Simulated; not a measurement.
**C: Zr on a C site**

What does Zr on a C site do to the electrons of C? The defect is relaxed in a supercell and its densities are compared with the perfect crystal's.

Method: DFT PBE, scalar-relativistic, plane waves, PAW.

**1. The structure to begin with**

The structure is orthorhombic, space group Fmmm (No. 69). The conventional cell has a = 2.456 Å, b = 4.254 Å, c = 6.696 Å, α = 90.00°, β = 90.00°, γ = 90.00°. C (site symmetry m2m) is surrounded by 3 C at 1.42 Å.

As a file:

```
C
1.0
     0.00000   -4.25400   -6.69600
    -4.91200    4.25400   -6.69600
     4.91200    4.25400   -6.69600
C
64
Direct
  0.66667 0.79167 0.04167
  0.41666 0.79167 0.29167
  0.16666 0.79167 0.54167
  0.91667 0.79167 0.79167
  0.41666 0.54167 0.04167
  0.16666 0.54167 0.29167
  0.91666 0.54167 0.54167
  0.66666 0.54167 0.79167
  0.16666 0.29167 0.04167
  0.91667 0.29167 0.29167
  0.66667 0.29167 0.54167
  0.41667 0.29167 0.79167
  0.91667 0.04167 0.04167
  0.66667 0.04167 0.29167
  0.41667 0.04167 0.54167
  0.16667 0.04167 0.79167
  0.16666 0.79167 0.04167
  0.91667 0.79167 0.29167
  0.66667 0.79167 0.54167
  0.41667 0.79167 0.79167
  0.91666 0.54167 0.04167
  0.66666 0.54167 0.29167
  0.41666 0.54167 0.54167
  0.16666 0.54167 0.79167
  0.66667 0.29167 0.04167
  0.41667 0.29167 0.29167
  0.16667 0.29167 0.54167
  0.91667 0.29167 0.79167
  0.41667 0.04167 0.04167
  0.16667 0.04167 0.29167
  0.91667 0.04167 0.54167
  0.66667 0.04167 0.79167
  0.33334 0.95833 0.20833
  0.08333 0.95833 0.45833
  0.83333 0.95833 0.70833
  0.58333 0.95833 0.95833
  0.08334 0.70833 0.20833
  0.83333 0.70833 0.45833
  0.58333 0.70833 0.70833
  0.33333 0.70833 0.95833
  0.83333 0.45833 0.20833
  0.58333 0.45833 0.45833
  0.33333 0.45833 0.70833
  0.08333 0.45833 0.95833
  0.58333 0.20833 0.20833
  0.33333 0.20833 0.45833
  0.08333 0.20833 0.70833
  0.83333 0.20833 0.95833
  0.83333 0.95833 0.20833
  0.58333 0.95833 0.45833
  0.33333 0.95833 0.70833
  0.08333 0.95833 0.95833
  0.58333 0.70833 0.20833
  0.33333 0.70833 0.45833
  0.08333 0.70833 0.70833
  0.83333 0.70833 0.95833
  0.33333 0.45833 0.20833
  0.08333 0.45833 0.45833
  0.83333 0.45833 0.70833
  0.58333 0.45833 0.95833
  0.08333 0.20833 0.20833
  0.83333 0.20833 0.45833
  0.58333 0.20833 0.70833
  0.33333 0.20833 0.95833
```

The runs take a perfect supercell of 64 atoms; the defect goes to fractional position (0.667, 0.792, 0.042).

**2. The perfect supercell**

Contents of input.yaml:

```yaml
crystal:
  lattice:
    - [0.0, -4.254, -6.696]
    - [-4.912, 4.254, -6.696]
    - [4.912, 4.254, -6.696]
  atoms:
    - { symbol: C, position: [0.666665, 0.791668, 0.041668] }
    - { symbol: C, position: [0.416665, 0.791668, 0.291668] }
    - { symbol: C, position: [0.166665, 0.791668, 0.541668] }
    - { symbol: C, position: [0.916665, 0.791668, 0.791668] }
    - { symbol: C, position: [0.416664, 0.541667, 0.041668] }
    - { symbol: C, position: [0.166664, 0.541667, 0.291668] }
    - { symbol: C, position: [0.916664, 0.541667, 0.541668] }
    - { symbol: C, position: [0.666664, 0.541667, 0.791668] }
    - { symbol: C, position: [0.166665, 0.291668, 0.041668] }
    - { symbol: C, position: [0.916665, 0.291668, 0.291668] }
    - { symbol: C, position: [0.666665, 0.291668, 0.541668] }
    - { symbol: C, position: [0.416665, 0.291668, 0.791668] }
    - { symbol: C, position: [0.916665, 0.041668, 0.041668] }
    - { symbol: C, position: [0.666665, 0.041668, 0.291668] }
    - { symbol: C, position: [0.416665, 0.041668, 0.541668] }
    - { symbol: C, position: [0.166665, 0.041668, 0.791668] }
    - { symbol: C, position: [0.166665, 0.791668, 0.041668] }
    - { symbol: C, position: [0.916665, 0.791668, 0.291668] }
    - { symbol: C, position: [0.666665, 0.791668, 0.541668] }
    - { symbol: C, position: [0.416665, 0.791668, 0.791668] }
    - { symbol: C, position: [0.916664, 0.541667, 0.041668] }
    - { symbol: C, position: [0.666664, 0.541667, 0.291668] }
    - { symbol: C, position: [0.416664, 0.541667, 0.541668] }
    - { symbol: C, position: [0.166664, 0.541667, 0.791668] }
    - { symbol: C, position: [0.666665, 0.291668, 0.041668] }
    - { symbol: C, position: [0.416665, 0.291668, 0.291668] }
    - { symbol: C, position: [0.166665, 0.291668, 0.541668] }
    - { symbol: C, position: [0.916665, 0.291668, 0.791668] }
    - { symbol: C, position: [0.416665, 0.041668, 0.041668] }
    - { symbol: C, position: [0.166665, 0.041668, 0.291668] }
    - { symbol: C, position: [0.916665, 0.041668, 0.541668] }
    - { symbol: C, position: [0.666665, 0.041668, 0.791668] }
    - { symbol: C, position: [0.333335, 0.958332, 0.208332] }
    - { symbol: C, position: [0.083334, 0.958332, 0.458333] }
    - { symbol: C, position: [0.833335, 0.958332, 0.708332] }
    - { symbol: C, position: [0.583335, 0.958332, 0.958332] }
    - { symbol: C, position: [0.083335, 0.708332, 0.208332] }
    - { symbol: C, position: [0.833334, 0.708332, 0.458333] }
    - { symbol: C, position: [0.583335, 0.708332, 0.708332] }
    - { symbol: C, position: [0.333335, 0.708332, 0.958332] }
    - { symbol: C, position: [0.833335, 0.458332, 0.208332] }
    - { symbol: C, position: [0.583334, 0.458332, 0.458333] }
    - { symbol: C, position: [0.333335, 0.458332, 0.708332] }
    - { symbol: C, position: [0.083335, 0.458332, 0.958332] }
    - { symbol: C, position: [0.583335, 0.208332, 0.208332] }
    - { symbol: C, position: [0.333334, 0.208332, 0.458333] }
    - { symbol: C, position: [0.083335, 0.208332, 0.708332] }
    - { symbol: C, position: [0.833335, 0.208332, 0.958332] }
    - { symbol: C, position: [0.833335, 0.958332, 0.208332] }
    - { symbol: C, position: [0.583334, 0.958332, 0.458333] }
    - { symbol: C, position: [0.333335, 0.958332, 0.708332] }
    - { symbol: C, position: [0.083335, 0.958332, 0.958332] }
    - { symbol: C, position: [0.583335, 0.708332, 0.208332] }
    - { symbol: C, position: [0.333334, 0.708332, 0.458333] }
    - { symbol: C, position: [0.083335, 0.708332, 0.708332] }
    - { symbol: C, position: [0.833335, 0.708332, 0.958332] }
    - { symbol: C, position: [0.333335, 0.458332, 0.208332] }
    - { symbol: C, position: [0.083334, 0.458332, 0.458333] }
    - { symbol: C, position: [0.833335, 0.458332, 0.708332] }
    - { symbol: C, position: [0.583335, 0.458332, 0.958332] }
    - { symbol: C, position: [0.083335, 0.208332, 0.208332] }
    - { symbol: C, position: [0.833334, 0.208332, 0.458333] }
    - { symbol: C, position: [0.583335, 0.208332, 0.708332] }
    - { symbol: C, position: [0.333335, 0.208332, 0.958332] }
basis:
  ecutwfc: 420
  fft_grid_basis: typed
kpoints:
  mp_grid: { grid: [2, 2, 2] }
hamiltonian:
  xc: pbe
  pseudopotentials: { kind: paw }
scf:
  occupations: { method: gaussian, width: 0.05 }
output:
  forces: true
  stress: false
  eigenvalues: true
  bader: false
  write_density: true
  volumetric_format: npy
```

Run with:

```sh
$ dft run input.yaml --threads 4 --pin off --max-ram 10240MiB --backend cpu --events-out ev --progress --plain --runs-dir out
```

What it wrote, cut to the lines that bear on the results:

```text
Warning: the atoms were moved onto the symmetric positions of the space group found under crystal.symmetry.tolerance 1.0e-5 (fractional; no operation is sought that the atoms, as they stand in a round, miss by more than twice it, and no atom is moved by as much as it), and the run uses [...]
Warning: RAYON_NUM_THREADS=4 ignored (pool sized by the plan → 4); use --threads N
[...]
Pseudopotentials: kind: paw
Pseudopotential: C, paw, valence charge 4, recommended cutoff 420 eV (normal), C.paw
Functional definition: PBE
[...]
Crystal: 64 atoms, lattice volume = 559.669 Å³
Basis set: ecut = 420 eV, 10989 PW (Γ), exchange–correlation on 108×128×128 points (8 copies of the dense FFT grid, shifted against one another)
Bands: 192, of which v1, the nominal top of the filled ones, is band 128 counted from 1 (127 counted from 0)
Symmetry: 128 space group operations
[...]
SCF iter   1: F=—  HF=-16059.249638 eV  |F-HF|=—  |Δ(HF+E_count)|=         —  Δρ=2.34e-3  dr2=2.50e-2  ethr=1.77e-3  ⟨swp⟩=7.0  Hψ=5298  notcnv=0  defer=174
[...]
SCF iter   7: F=-16059.257078 eV  HF=-16059.257078 eV  |F-HF|=1.10e-9  |Δ(HF+E_count)|=   4.04e-8  Δρ=5.24e-7  dr2=1.69e-9  ethr=3.91e-11  ⟨swp⟩=11.3  Hψ=3923  notcnv=0
[...]
SCF converged after 7 iterations
Free energy (F): -16059.257078 eV
[...]
E sigma→0 (E₀):  -16059.257078 eV
Fermi energy:    7.334691 eV
[...]
--- Forces (eV/Å), atoms counted from 1 ---
  atom   1  C      0.00000000     0.04481698     0.00077175
  atom   2  C     -0.00000000     0.04481698     0.00077175
  atom   3  C      0.00000000     0.04481698     0.00077175
  atom   4  C     -0.00000000     0.04481698     0.00077175
  atom   5  C     -0.00000000     0.04481698     0.00077175
  atom   6  C      0.00000000     0.04481698     0.00077175
  atom   7  C     -0.00000000     0.04481698     0.00077175
  atom   8  C     -0.00000000     0.04481698     0.00077175
[...]
--- Band table (eV; the first three rows and the last of 6) ---
[...]
```

It took 15 s on 4 threads of Arm Neoverse N1, shared host; peak memory 2.4 GiB.

**3. Relaxing the defect cell**


Edit input.yaml of step 2 so:

```diff
@@ -6,6 +6,6 @@
   atoms:
-    - { symbol: C, position: [0.666665, 0.791668, 0.041668] }
-    - { symbol: C, position: [0.416665, 0.791668, 0.291668] }
+    - { symbol: Zr, position: [0.6687174014, 0.7881539512, 0.0503211531], spin: 0.5 }
+    - { symbol: C, position: [0.4194520303, 0.789111767, 0.2885339915] }
     - { symbol: C, position: [0.166665, 0.791668, 0.541668] }
-    - { symbol: C, position: [0.916665, 0.791668, 0.791668] }
+    - { symbol: C, position: [0.9168954636, 0.7891677605, 0.7880798194] }
     - { symbol: C, position: [0.416664, 0.541667, 0.041668] }
@@ -26,4 +26,4 @@
     - { symbol: C, position: [0.416665, 0.791668, 0.791668] }
-    - { symbol: C, position: [0.916664, 0.541667, 0.041668] }
-    - { symbol: C, position: [0.666664, 0.541667, 0.291668] }
+    - { symbol: C, position: [0.9140610647, 0.5430809727, 0.0435547325] }
+    - { symbol: C, position: [0.6647331803, 0.5379620662, 0.2958222952] }
     - { symbol: C, position: [0.416664, 0.541667, 0.541668] }
@@ -34,10 +34,10 @@
     - { symbol: C, position: [0.916665, 0.291668, 0.791668] }
-    - { symbol: C, position: [0.416665, 0.041668, 0.041668] }
+    - { symbol: C, position: [0.4158599218, 0.0444578582, 0.0443473675] }
     - { symbol: C, position: [0.166665, 0.041668, 0.291668] }
     - { symbol: C, position: [0.916665, 0.041668, 0.541668] }
-    - { symbol: C, position: [0.666665, 0.041668, 0.791668] }
-    - { symbol: C, position: [0.333335, 0.958332, 0.208332] }
+    - { symbol: C, position: [0.6651011431, 0.0457295129, 0.7872860412] }
+    - { symbol: C, position: [0.3249903982, 0.9614176555, 0.2073912256] }
     - { symbol: C, position: [0.083334, 0.958332, 0.458333] }
-    - { symbol: C, position: [0.833335, 0.958332, 0.708332] }
-    - { symbol: C, position: [0.583335, 0.958332, 0.958332] }
+    - { symbol: C, position: [0.829851426, 0.9551759696, 0.7069194134] }
+    - { symbol: C, position: [0.583138278, 0.9632058532, 0.9576347665], spin: 0.5 }
     - { symbol: C, position: [0.083335, 0.708332, 0.208332] }
@@ -46,3 +46,3 @@
     - { symbol: C, position: [0.333335, 0.708332, 0.958332] }
-    - { symbol: C, position: [0.833335, 0.458332, 0.208332] }
+    - { symbol: C, position: [0.8434145277, 0.4523178829, 0.2080961749] }
     - { symbol: C, position: [0.583334, 0.458332, 0.458333] }
@@ -58,6 +58,6 @@
     - { symbol: C, position: [0.083335, 0.958332, 0.958332] }
-    - { symbol: C, position: [0.583335, 0.708332, 0.208332] }
+    - { symbol: C, position: [0.5860825777, 0.7052724227, 0.2039309338], spin: 0.5 }
     - { symbol: C, position: [0.333334, 0.708332, 0.458333] }
     - { symbol: C, position: [0.083335, 0.708332, 0.708332] }
-    - { symbol: C, position: [0.833335, 0.708332, 0.958332] }
+    - { symbol: C, position: [0.8309486991, 0.7071356572, 0.9601549743], spin: 0.5 }
     - { symbol: C, position: [0.333335, 0.458332, 0.208332] }
@@ -70,2 +70,4 @@
     - { symbol: C, position: [0.333335, 0.208332, 0.958332] }
+magnetization:
+  spin_polarized: true
 basis:
@@ -83,5 +85,10 @@
   stress: false
-  eigenvalues: true
+  eigenvalues: false
   bader: false
-  write_density: true
+  write_density: false
   volumetric_format: npy
+  populations: true
+relax:
+  adjacent_minimum: "off"
+  max_steps: 30
+  f_tol: 0.05
```

Run with:

```sh
$ dft run input.yaml --threads 4 --pin off --max-ram 10240MiB --backend cpu --events-out ev --progress --plain --runs-dir out
```

What it wrote:

```text
settings of this run that can trade accuracy for cost: output.eigenvalues: false. Do not mix this run's numbers with those of runs without the same settings; the input reference describes each key
Warning: RAYON_NUM_THREADS=4 ignored (pool sized by the plan → 4); use --threads N
Engine: dft, aarch64-unknown-linux-gnu
[... 1 set-up line as earlier in the session ...]
Pseudopotential: Zr, paw, valence charge 12, recommended cutoff 420 eV (normal), Zr.paw
[... 2 set-up lines as earlier in the session ...]
  parameter kappa = 0.804
  parameter beta = 0.06672455060314922
  exchange = pbe_x(kappa = kappa, mu = beta*pi^2/3)
  correlation = pbe_c(beta = beta)
Crystal: 64 atoms, lattice volume = 559.669 Å³
Basis set: ecut = 420 eV, 10989 PW (Γ), exchange–correlation on 108×128×128 points (8 copies of the dense FFT grid, shifted against one another)
Bands: 197, of which v1, the nominal top of the filled ones, is band 132 counted from 1 (131 counted from 0)
Symmetry: 1 space group operations
Space group: P1 (ITA 1), of the structure as read, at distance tolerance 8.2e-5 Å
Magnetic group: BNS 1.1 (UNI 1), of the structure as read, at distance tolerance 8.2e-5 Å
k-points: 8
Non-local potential: Zr, projectors of the file, l = 0: 3, l = 1: 2, l = 2: 2, l = 3: 2
Non-local potential: C, projectors of the file, l = 0: 2, l = 1: 2, l = 2: 1
PAW form: soft (Blöchl's): semilocal exchange-correlation on the pseudo side does not see the compensation charge
PAW one-centre angular grid: Zr, 590 points (default); XC on 64 Gauss nodes
PAW one-centre angular grid: C, 110 points (default); XC on 64 Gauss nodes
Initial density: superposition of atomic densities (chi_scale 0.1, normalization cell, long waves kept (reshape's long-wave potential 0.29 eV rms))
Starting moments: Σ|m| = 2 μB on 4 of 64 sites
Initial wavefunctions: pseudopotential atomic-orbital guess
Functional: x = pbe(κ = 0.804, μ = 0.2195149727645171), c = pbe(β = 0.06672455060314922)
SCF iter   1: F=—  HF=-19920.272393 eV  |F-HF|=—  |Δ(HF+E_count)|=         —  Δρ=7.15e-2 (↑6.93e-2 ↓7.15e-2)  dr2=1.18e2  dr2_m=1.46e-1  M=0.928 μB ∫|m|=0.978 μB  β_m=0.30  ethr=3.10e-3  ⟨swp⟩=5.0  Hψ=13075  notcnv=0  defer=730
Mixer restart at iter 1: flushing history
preconditioner: auto → Kerker (q_TF=auto, 2.407 Å⁻¹)  [metal: Δε(μ)=0.022 eV  Ē_g=15.966 eV  σ=0.050 eV  W_gap=0.24  n_scr=132 (ndim 8)  ℏωp=25.1 eV  f_vac=0.000  D(μ)=9.99/eV (n_scr^D=54)]
spin=Collinear: Kerker preconditioning applied to the charge; magnetization (m = ρ↑ − ρ↓) channel mixes plain (no charge-response kernel on spin).
SCF iter   2: F=—  HF=-19938.404756 eV  |F-HF|=—  |Δ(HF+E_count)|=    1.81e1  Δρ=5.54e-2 (↑5.21e-2 ↓5.54e-2)  dr2=8.36e1  dr2_m=1.11e-1  M=0.568 μB ∫|m|=0.671 μB  β_m=0.65  ethr=3.10e-3  ⟨swp⟩=2.9  Hψ=5820  notcnv=0  defer=930
SCF iter   3: F=—  HF=-19953.764418 eV  |F-HF|=—  |Δ(HF+E_count)|=    1.54e1  Δρ=1.23e-2 (↑1.23e-2 ↓1.23e-2)  dr2=1.16e1  dr2_m=3.09e-3  M=0.003 μB ∫|m|=0.113 μB  β_m=0.79  ethr=3.10e-3  ⟨swp⟩=4.0  Hψ=6772  notcnv=0  defer=930
SCF iter   4: F=—  HF=-19953.927049 eV  |F-HF|=—  |Δ(HF+E_count)|=   1.63e-1  Δρ=7.21e-3 (↑7.12e-3 ↓7.21e-3)  dr2=1.65e0  dr2_m=2.99e-4  M=0.110 μB ∫|m|=0.129 μB  β_m=0.90  ethr=3.10e-3  ⟨swp⟩=2.0  Hψ=3725  notcnv=0  defer=950
SCF iter   5: F=—  HF=-19954.580500 eV  |F-HF|=—  |Δ(HF+E_count)|=   6.53e-1  Δρ=3.72e-3 (↑3.54e-3 ↓3.72e-3)  dr2=4.84e-1  dr2_m=7.09e-4  M=0.168 μB ∫|m|=0.180 μB  β_m=0.95  ethr=6.25e-4  ⟨swp⟩=2.0  Hψ=5834  notcnv=0  defer=950
SCF iter   6: F=—  HF=-19954.591613 eV  |F-HF|=—  |Δ(HF+E_count)|=   1.11e-2  Δρ=1.71e-3 (↑1.71e-3 ↓1.52e-3)  dr2=1.29e-1  dr2_m=1.47e-3  M=0.216 μB ∫|m|=0.238 μB  β_m=0.97  ethr=1.83e-4  ⟨swp⟩=2.0  Hψ=5140  notcnv=0  defer=950
SCF iter   7: F=—  HF=-19954.624775 eV  |F-HF|=—  |Δ(HF+E_count)|=         —  Δρ=3.59e-3 (↑3.59e-3 ↓3.35e-3)  dr2=3.49e-2  dr2_m=5.88e-2  M=0.688 μB ∫|m|=0.739 μB  β_m=0.97  ethr=4.90e-5  ⟨swp⟩=2.1  Hψ=5134  notcnv=0  defer=948
Mixer restart at iter 7: flushing history
[... 166 lines left out ...]
    - { symbol: C, position: [0.784252294690177, 0.47037651223085086, 0.2230667551483168] }
    - { symbol: C, position: [0.5322205676575718, 0.46523783797624374, 0.4768594582013893] }
    - { symbol: C, position: [0.287941755815665, 0.4689820287384707, 0.7255478915946265] }
    - { symbol: C, position: [0.03751254527039605, 0.46533092272699383, 0.9719968242963428] }
    - { symbol: C, position: [0.6231901209503363, 0.19693047637855327, 0.1880800062178808] }
    - { symbol: C, position: [0.36858431847636025, 0.1937859770605485, 0.435866600979415] }
    - { symbol: C, position: [0.11915569524261183, 0.19404556244303336, 0.6860686429700824] }
    - { symbol: C, position: [0.8738029747196792, 0.1971945603256171, 0.9381146381502821] }
    - { symbol: C, position: [0.8886238824794188, 0.95489352099594, 0.19578378661824514] }
    - { symbol: C, position: [0.6241912548234217, 0.9470300417529933, 0.4392525799898585] }
    - { symbol: C, position: [0.36936299993936794, 0.9440089715234122, 0.6861631317426006] }
    - { symbol: C, position: [0.1268919200767269, 0.9478075171979976, 0.9390763169109932] }
    - { symbol: C, position: [0.5190650528759924, 0.7125422456086732, 0.23335634714311101] }
    - { symbol: C, position: [0.2830138549486051, 0.7189677768636358, 0.4768227072737529] }
    - { symbol: C, position: [0.037065580573295565, 0.7184319607089205, 0.7211835154362201] }
    - { symbol: C, position: [0.7897921230344751, 0.7116071444722497, 0.9606606090644428] }
    - { symbol: C, position: [0.3679013996470407, 0.4432775538947573, 0.18528036980456536] }
    - { symbol: C, position: [0.11984901971961343, 0.44405126552765584, 0.4365119267692554] }
    - { symbol: C, position: [0.8674392359643431, 0.44319918801479563, 0.6854440209872831] }
    - { symbol: C, position: [0.6170357222706813, 0.44306994088709883, 0.9351434793241147] }
    - { symbol: C, position: [0.04384955882241079, 0.2245878275836426, 0.2284456036070941] }
    - { symbol: C, position: [0.793046196893787, 0.22389844114067994, 0.4773021011213021] }
    - { symbol: C, position: [0.5418734080890961, 0.22135845489011444, 0.7282431897424566] }
    - { symbol: C, position: [0.29404556278189, 0.22199515601912118, 0.9779046723905859] }
--- Löwdin populations: 64 sites ---
  site symbol       q [e]    m [muB]
     0     Zr     11.0352    -0.0000
     1      C      3.9738    -0.0000
     2      C      3.9700    -0.0000
     3      C      3.9722    -0.0000
     4      C      3.9530    -0.0000
     5      C      3.9679    -0.0000
     6      C      3.9686    -0.0000
     7      C      3.9587    -0.0000
     8      C      3.9689    -0.0000
     9      C      3.9629    -0.0000
    10      C      3.9683    -0.0000
    11      C      3.9767    -0.0000
    12      C      3.9918    -0.0000
    13      C      3.9898    -0.0000
    14      C      3.9619    -0.0000
    15      C      3.9607    -0.0000
    16      C      3.9680    -0.0000
    17      C      4.0206    -0.0000
    18      C      3.9723    -0.0000
    19      C      3.9526    -0.0000
    20      C      3.9944    -0.0000
    21      C      3.9941    -0.0000
    22      C      3.9769    -0.0000
    23      C      3.9765    -0.0000
    24      C      3.9589    -0.0000
    25      C      3.9614    -0.0000
    26      C      3.9628    -0.0000
    27      C      3.9614    -0.0000
    28      C      3.9729    -0.0000
    29      C      3.9669    -0.0000
    30      C      3.9660    -0.0000
    31      C      3.9716    -0.0000
    32      C      4.0080     0.0000
    33      C      3.9945     0.0000
    34      C      4.0034     0.0000
    35      C      4.1851     0.0000
    36      C      3.9779     0.0000
    37      C      3.9792     0.0000
    38      C      3.9530     0.0000
    39      C      3.9485     0.0000
    40      C      4.0431     0.0000
    41      C      3.9715     0.0000
    42      C      3.9797     0.0000
    43      C      3.9722     0.0000
    44      C      3.9537     0.0000
    45      C      3.9499     0.0000
    46      C      3.9488     0.0000
    47      C      3.9525     0.0000
    48      C      4.0137     0.0000
    49      C      3.9651     0.0000
    50      C      3.9479     0.0000
    51      C      3.9641     0.0000
    52      C      4.1506     0.0000
    53      C      3.9735     0.0000
    54      C      3.9722     0.0000
    55      C      4.1497     0.0000
    56      C      3.9517     0.0000
    57      C      3.9503     0.0000
    58      C      3.9536     0.0000
    59      C      3.9510     0.0000
    60      C      3.9959     0.0000
    61      C      3.9941     0.0000
    62      C      3.9739     0.0000
    63      C      3.9752     0.0000
  spilling = 0.008103 (of n_electrons = 264.000000)
settings of this run that can trade accuracy for cost: output.eigenvalues: false. Do not mix this run's numbers with those of runs without the same settings; the input reference describes each key
```

Run time: 21 min. Hardware: 4 threads of Arm Neoverse N1, shared host; peak memory 3.4 GiB.

```tsv
step	energy from step 1 (eV)	largest force component (eV/Å)
1	0.000	41.767
2	-15.624	20.676
3	-23.141	8.470
4	-25.547	9.499
5	-27.569	6.568
6	-29.428	3.606
7	-30.957	2.140
8	-31.572	0.865
9	-31.641	0.566
10	-31.797	1.024
11	-31.872	0.352
12	-31.901	0.171
13	-31.921	0.324
14	-31.937	0.369
15	-31.953	0.188
16	-31.958	0.044
17	-31.958	0.044
```

[end of part 1 of 3]
